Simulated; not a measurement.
**SbH2Me (CH5Sb): a spread of methods and bases**

Aim: run SbH2Me (CH5Sb) under a spread of inputs, and see what each costs and gives.

Method: the settings change from run to run; program: unnamed code, Gaussian basis.

2 further runs of the same task are left out: 2 set aside as unsound or not needed. Runs told in other sessions of the task aren't counted.

## (1) The geometry

The geometry comes from an earlier relaxation with PBE0-D4 in a triple-zeta def2 set; it is a stationary point, not always the lowest conformer. Sb takes a core potential in def2 sets; no spin-orbit term is included.

7 atoms, charge 0, spin multiplicity 1.

Atoms are counted from 1 here; the program's logs count them from 0.

Bond lengths: Sb1–H2 1.711 Å, Sb1–H3 1.711 Å, Sb1–C4 2.162 Å, C4–H5 1.090 Å, C4–H6 1.088 Å, C4–H7 1.090 Å. Angles: H2–Sb1–H3 91.2°, H2–Sb1–C4 94.1°, H3–Sb1–C4 94.2°, Sb1–C4–H5 108.7°, Sb1–C4–H6 111.0°, Sb1–C4–H7 108.7°, H5–C4–H6 109.8°, H5–C4–H7 108.9°, H6–C4–H7 109.8°.

## (2) SPW92/def2-SVP

This run has the search for lower states set to light.

File in.yaml:

```yaml
crystal:
  periodic: [false, false, false]
  atoms:
    - {symbol: Sb, position_ang: [0.485799, 0.852212, 0.993440]}
    - {symbol: H, position_ang: [1.912226, 0.869485, 0.048617]}
    - {symbol: H, position_ang: [-0.205978, 2.091711, 0.038004]}
    - {symbol: C, position_ang: [-0.430181, -0.747155, -0.136775]}
    - {symbol: H, position_ang: [0.059148, -1.684936, 0.125855]}
    - {symbol: H, position_ang: [-0.337802, -0.570954, -1.206129]}
    - {symbol: H, position_ang: [-1.483212, -0.810363, 0.136988]}
basis:
  gaussian: {orbitals: def2-SVP}
hamiltonian: {xc: {name: SPW92}}
scf: {lower_state_search: light}
output: {forces: true}
```

The run is started by

```
$ dft run in.yaml --threads 4 --pin off --events-out ev --progress --plain --max-ram 3916MiB
```

The log of the run:

```text
Functional definition: SPW92
  name "SPW92"
  cite "Dirac, Proc. Camb. Phil. Soc. 26, 376 (1930) doi:10.1017/S0305004100016108"
  cite "Slater, Phys. Rev. 81, 385 (1951) doi:10.1103/PhysRev.81.385"
  cite "Perdew & Wang, Phys. Rev. B 45, 13244 (1992) doi:10.1103/PhysRevB.45.13244"
  exchange = slater_x
  correlation = pw_c
764 factors; their error is unknown
mean field evaluation 1: about -7625.4451 eV, gradient 5.5e1 eV
mean field evaluation 2: about -7607.9982 eV, gradient 8.6e1 eV
mean field evaluation 4: about -7633.2969 eV, gradient 4.2e0 eV
mean field evaluation 8: about -7633.3723 eV, gradient 5.0e-2 eV
mean field evaluation 16: about -7633.3575 eV, gradient 4.0e-5 eV
mean field -7633.35748642 eV, -280.5207135505 hartree, gradient 4.0e-5 eV, S^2 0.000000; 0 other end points of the search recorded, 0 dependent functions left out
the calculation of the forces begins
reference -7633.35751579 eV, -280.5207146298 hartree; 17, 17 occupied and 48, 48 virtual orbitals, 764 factors
Total energy: -7633.35751579 eV, -280.5207146298 hartree
Atom 0 at     0.485799     0.852212     0.993440 Å, force    -0.077015    -0.130310     0.450840 eV/Å
Atom 1 at     1.912226     0.869485     0.048617 Å, force     0.174554     0.010290    -0.181660 eV/Å
Atom 2 at    -0.205978     2.091711     0.038004 Å, force    -0.077786     0.155254    -0.181754 eV/Å
Atom 3 at    -0.430181    -0.747155    -0.136775 Å, force     0.238366     0.416118     0.215894 eV/Å
Atom 4 at     0.059148    -1.684936     0.125855 Å, force     0.290382    -0.527258     0.164736 eV/Å
Atom 5 at    -0.337802    -0.570954    -1.206129 Å, force     0.051398     0.097116    -0.638535 eV/Å
Atom 6 at    -1.483212    -0.810363     0.136988 Å, force    -0.599899    -0.021209     0.170478 eV/Å
Dipole moment:    -0.072052    -0.125761    -0.081048 e Å
```

It took 0.35 s on 4 threads of Arm Neoverse V1, shared host.

Largest force 0.648 eV/Å, dipole 0.80 D.

## (3) B97M-V/def2-SVPD

Options: finite nuclei.

in.yaml, as its differences from that of step 2:

```diff
@@ -11,5 +11,5 @@
 basis:
-  gaussian: {orbitals: def2-SVP}
-hamiltonian: {xc: {name: SPW92}}
-scf: {lower_state_search: light}
+  gaussian: {orbitals: def2-SVPD, nuclear_model: gaussian}
+hamiltonian: {xc: {name: B97M-V}}
+scf: {omitted_lower_state_checks: [starts]}
 output: {forces: true}
```

Launched as before.

The log of the run:

```text
Functional definition: B97M-V
  name "B97M-V"
  cite "Mardirossian & Head-Gordon, J. Chem. Phys. 142, 074111 (2015) doi:10.1063/1.4907719"
  cite "Becke, J. Chem. Phys. 107, 8554 (1997) doi:10.1063/1.475007"
  cite "Vydrov & Van Voorhis, J. Chem. Phys. 133, 244103 (2010) doi:10.1063/1.3521275"
  # Of w^i u^j: cxij and so on, Table III.
  parameter cx00 = 1.000
  parameter cx01 = 1.308
  parameter cx02 = 1.901
  parameter cx10 = 0.416
  parameter cx11 = 3.070
  parameter css00 = 1.000
  parameter css02 = -1.855
  parameter css10 = -5.668
  parameter css32 = -20.497
  parameter css42 = -20.364
  parameter cos00 = 1.000
  parameter cos01 = 1.573
  parameter cos03 = -6.298
  parameter cos10 = 2.535
  parameter cos32 = -6.427
  parameter b = 6.0
  parameter c = 0.01
  gx(w, u) = cx00 + cx01*u + cx02*u^2 + (cx10 + cx11*u)*w
  gss(w, u) = css00 + css02*u^2 + css10*w + (css32*w^3 + css42*w^4)*u^2
  gos(w, u) = cos00 + cos01*u + cos03*u^3 + cos10*w + cos32*w^3*u^2
  exchange = spin_sum(e_x_unif_s*gx(b97_w, b97_u_x))
  correlation = spin_sum(e_c_pw_mod_same_spin*gss(b97_w, b97_u_same))
      + integral(e_c_pw_mod_opposite_spin*gos(b97_w_opposite, b97_u_opposite)) + vv10(b, c)
these checks for a lower state are left out or cut short: starts
853 factors; their error is unknown
mean field evaluation 1: about -7649.2894 eV, gradient 4.5e1 eV
mean field evaluation 2: about -7640.1008 eV, gradient 6.6e1 eV
mean field evaluation 4: about -7654.6810 eV, gradient 2.5e0 eV
mean field evaluation 8: about -7654.7075 eV, gradient 2.8e-2 eV
mean field evaluation 16: about -7654.6860 eV, gradient 3.8e-5 eV
mean field -7654.68602045 eV, -281.3045227189 hartree, gradient 3.2e-6 eV, S^2 0.000000; 0 other end points of the search recorded, 0 dependent functions left out
the calculation of the forces begins
reference -7654.68607400 eV, -281.3045246870 hartree; 17, 17 occupied and 75, 75 virtual orbitals, 853 factors
Total energy: -7654.68607400 eV, -281.3045246870 hartree
Atom 0 at     0.485799     0.852212     0.993440 Å, force     0.030262     0.055138     0.415789 eV/Å
Atom 1 at     1.912226     0.869485     0.048617 Å, force     0.182385     0.000208    -0.128360 eV/Å
Atom 2 at    -0.205978     2.091711     0.038004 Å, force    -0.090909     0.157249    -0.128570 eV/Å
Atom 3 at    -0.430181    -0.747155    -0.136775 Å, force     0.029278     0.052277     0.036836 eV/Å
Atom 4 at     0.059148    -1.684936     0.125855 Å, force     0.010902    -0.150833    -0.017746 eV/Å
Atom 5 at    -0.337802    -0.570954    -1.206129 Å, force    -0.026765    -0.046930    -0.160160 eV/Å
Atom 6 at    -1.483212    -0.810363     0.136988 Å, force    -0.135154    -0.067110    -0.017789 eV/Å
Dipole moment:    -0.079025    -0.136956     0.000232 e Å
Checks for a lower state left out: starts
```

Wall time 2.7 s (4 threads of Arm Neoverse V1, shared host).

Largest force 0.421 eV/Å, dipole 0.76 D.

## (4) r2SCAN50/def2-mTZVP

This run has multiplicity 3, D4 dispersion.

in.yaml, as its differences from that of step 3:

```diff
@@ -11,5 +11,4 @@
 basis:
-  gaussian: {orbitals: def2-SVPD, nuclear_model: gaussian}
-hamiltonian: {xc: {name: B97M-V}}
-scf: {omitted_lower_state_checks: [starts]}
-output: {forces: true}
+  gaussian: {orbitals: def2-mTZVP}
+magnetization: {spin_polarized: true, initial_magnetization: 2}
+hamiltonian: {xc: {name: r2SCAN50}, dispersion: d4}
```

The command is unchanged.

The log of the run:

```text
Functional definition: r2SCAN50
  name "r2SCAN50"
  cite "Bursch, Neugebauer, Ehlert & Grimme, J. Chem. Phys. 156, 134105 (2022) doi:10.1063/5.0086040"
  cite "Furness, Kaplan, Ning, Perdew & Sun, J. Phys. Chem. Lett. 11, 8208 (2020) doi:10.1021/acs.jpclett.0c02405"
  cite "Furness, Kaplan, Ning, Perdew & Sun, J. Phys. Chem. Lett. 11, 9248 (2020) doi:10.1021/acs.jpclett.0c03077"
  parent r2scan
  parameter a = 0.5
  parameter k0 = 0.174
  parameter k1 = 0.065
  parameter a1 = 4.9479
  exchange = (1 - a)*r2scan_x(k0 = k0, k1 = k1, a1 = a1) + a*exact_x
  correlation = r2scan_c
770 factors; integrals over basis functions are off by at most 1.1e-3 eV
mean field evaluation 1: about -7645.9667 eV, gradient 3.0e1 eV
mean field evaluation 2: about -7645.4295 eV, gradient 3.1e1 eV
mean field evaluation 4: about -7650.9710 eV, gradient 7.2e-1 eV
mean field evaluation 8: about -7651.0932 eV, gradient 1.6e-1 eV
mean field evaluation 16: about -7651.0949 eV, gradient 1.0e-2 eV
mean field evaluation 32: about -7651.0950 eV, gradient 5.7e-5 eV
mean field -7651.09495834 eV, -281.1725536206 hartree, gradient 1.4e-5 eV, S^2 2.012023; 4 other end points of the search recorded, 0 dependent functions left out
reference -7651.09496811 eV, -281.1725539798 hartree; 18, 16 occupied and 52, 54 virtual orbitals, 770 factors
Total energy: -7651.12729131 eV, -281.1737418354 hartree
```

Wall time 4.1 s (4 threads of Arm Neoverse V1, shared host).

⟨S²⟩ 2.012.

## (5) PBE0/def2-TZVP

Set apart from the defaults: charge +1, multiplicity 2, D3(BJ) dispersion.

in.yaml, as its differences from that of step 4:

```diff
@@ -11,4 +11,6 @@
 basis:
-  gaussian: {orbitals: def2-mTZVP}
-magnetization: {spin_polarized: true, initial_magnetization: 2}
-hamiltonian: {xc: {name: r2SCAN50}, dispersion: d4}
+  gaussian: {orbitals: def2-TZVP}
+total_charge: 1
+magnetization: {spin_polarized: true, initial_magnetization: 1}
+hamiltonian: {xc: {name: PBE0}, dispersion: d3bj}
+scf: {omitted_lower_state_checks: [starts]}
```

Same command.

The log of the run:

```text
Functional definition: PBE0
  name "PBE0"
  cite "Adamo & Barone, J. Chem. Phys. 110, 6158 (1999) doi:10.1063/1.478522"
  cite "Perdew, Burke & Ernzerhof, Phys. Rev. Lett. 77, 3865 (1996) doi:10.1103/PhysRevLett.77.3865"
  parent pbe
  parameter a = 0.25
  parameter kappa = 0.804
  parameter beta = 0.06672455060314922
  exchange = (1 - a)*pbe_x(kappa = kappa, mu = beta*pi^2/3) + a*exact_x
  correlation = pbe_c(beta = beta)
these checks for a lower state are left out or cut short: starts
841 factors; their error is unknown
mean field evaluation 1: about -7631.8983 eV, gradient 5.4e1 eV
mean field evaluation 2: about -7599.7225 eV, gradient 7.9e1 eV
mean field evaluation 4: about -7645.4170 eV, gradient 4.8e0 eV
mean field evaluation 8: about -7645.5618 eV, gradient 1.4e-1 eV
mean field evaluation 16: about -7645.7229 eV, gradient 4.0e-3 eV
mean field -7645.72294865 eV, -280.9751359057 hartree, gradient 6.4e-6 eV, S^2 0.752900; 0 other end points of the search recorded, 0 dependent functions left out
reference -7645.72297982 eV, -280.9751370512 hartree; 17, 16 occupied and 94, 95 virtual orbitals, 841 factors
Total energy: -7645.82365424 eV, -280.9788367680 hartree
Checks for a lower state left out: starts
```

Run time: 1.2 s. Hardware: 4 threads of Arm Neoverse V1, shared host.

⟨S²⟩ 0.753.

## (6) The runs in one table

```tsv
level	charge	multiplicity	geometry	functions	energy (eV)	time
SPW92/def2-SVP	0	1	relaxed	65	-7633.358	0.35 s
B97M-V/def2-SVPD	0	1	relaxed	92	-7654.686	2.7 s
r2SCAN50/def2-mTZVP	0	3	relaxed	70	-7651.127	4.1 s
PBE0/def2-TZVP	1	2	relaxed	111	-7645.824	1.2 s
```

## (7) What came out

```
                                         quantity                       value
                                             runs                           4
                                         quickest      SPW92/def2-SVP, 0.35 s
                                          slowest  r2SCAN50/def2-mTZVP, 4.1 s
spread of total energies, same state and geometry                     21.3 eV
                  dipole, same state and geometry              0.76 to 0.80 D
```

What this shows: r2SCAN50/def2-mTZVP took 12 times as long as SPW92/def2-SVP. The jobs differ in tasks and options as well as level. Total energies at one charge and spin differ by 21 eV between levels, so only differences within one level mean anything. At the PBE0-D4/def2-TZVP geometry and in the same state, the sound runs without point charges leave forces up to 0.65 eV/Å (SPW92/def2-SVP).
